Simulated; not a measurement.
Program: an electronic-structure code.

input.yaml

```yaml
crystal:
  lattice:
    - [5.7868, 0.0, 0.0]
    - [-2.8934, 5.011516, 0.0]
    - [0.0, 0.0, 17.24725]
  atoms:
    - { symbol: W, position: [0.0, 0.0, 0.0579803] }
    - { symbol: C, position: [0.33336877, 0.1667025, 0.13462228] }
    - { symbol: W, position: [-0.00012226, -0.00012603, 0.22478262] }
    - { symbol: C, position: [0.33317607, 0.16650546, 0.28953225] }
    - { symbol: W, position: [0.0, 0.5, 0.0579803] }
    - { symbol: C, position: [0.33336265, 0.66670586, 0.13465437] }
    - { symbol: W, position: [-0.00011571, 0.49985644, 0.2247368] }
    - { symbol: C, position: [0.33313002, 0.66644635, 0.28952635] }
    - { symbol: W, position: [0.5, 0.0, 0.0579803] }
    - { symbol: C, position: [0.8333284, 0.16667251, 0.13461927] }
    - { symbol: W, position: [0.49991343, -0.00011711, 0.22478119] }
    - { symbol: C, position: [0.83323176, 0.16653792, 0.28953861] }
    - { symbol: W, position: [0.5, 0.5, 0.0579803] }
    - { symbol: C, position: [0.83334082, 0.66672258, 0.13462359] }
    - { symbol: W, position: [0.49988781, 0.49984994, 0.22476781] }
    - { symbol: C, position: [0.83327293, 0.66650728, 0.28952436] }
    - { symbol: H, position: [0.69594936, 0.28664307, 0.47072772] }
    - { symbol: H, position: [0.67316799, 0.40339978, 0.47307195] }
basis:
  ecutwfc: 420.0
kpoints:
  mp_grid: { grid: [4, 4, 1] }
hamiltonian:
  xc: pbe
  pseudopotentials: { kind: paw, paw: { folder: soft_1 } }
scf:
  occupations: { method: fermi_dirac, width: 0.05 }
  lower_state_search: "off"
  max_iter: 95
neb:
  images: 3
  f_tol: 0.05
  max_iterations: 8
  order_check: false
  spring: 50.0
  optimiser: fire
  constraints: [{ sites: [0, 4, 8, 12] }]
  final_atoms:
    - { symbol: W, position: [0.0, 0.0, 0.0579803] }
    - { symbol: C, position: [0.33336877, 0.1667025, 0.13462228] }
    - { symbol: W, position: [-0.00012226, -0.00012603, 0.22478262] }
    - { symbol: C, position: [0.33317607, 0.16650546, 0.28953225] }
    - { symbol: W, position: [0.0, 0.5, 0.0579803] }
    - { symbol: C, position: [0.33336265, 0.66670586, 0.13465437] }
    - { symbol: W, position: [-0.00011571, 0.49985644, 0.2247368] }
    - { symbol: C, position: [0.33313002, 0.66644635, 0.28952635] }
    - { symbol: W, position: [0.5, 0.0, 0.0579803] }
    - { symbol: C, position: [0.8333284, 0.16667251, 0.13461927] }
    - { symbol: W, position: [0.49991343, -0.00011711, 0.22478119] }
    - { symbol: C, position: [0.83323176, 0.16653792, 0.28953861] }
    - { symbol: W, position: [0.5, 0.5, 0.0579803] }
    - { symbol: C, position: [0.83334082, 0.66672258, 0.13462359] }
    - { symbol: W, position: [0.49988781, 0.49984994, 0.22476781] }
    - { symbol: C, position: [0.83327293, 0.66650728, 0.28952436] }
    - { symbol: H, position: [0.69594936, 0.28664307, 0.47072772] }
    - { symbol: H, position: [0.67316799, 0.40339978, 0.47307195] }
```

Command:

```bash
$ dft run input.yaml --threads 4 --pin off --max-ram 10240MiB --backend cpu --events-out ev --progress --plain --runs-dir out
```

Problem. Does this input run?

Solution. The program refused the input.

```
Error: invalid value for `neb.final_atoms`: is identical to crystal.atoms — the two endpoints must differ for a path to exist
```

Cost: the PBE path search behind this (18 atoms in its input) lasted 0.03 s of wall time on 4 threads of Arm Neoverse V1. The host was shared, so the time is rough. The program was a development build.
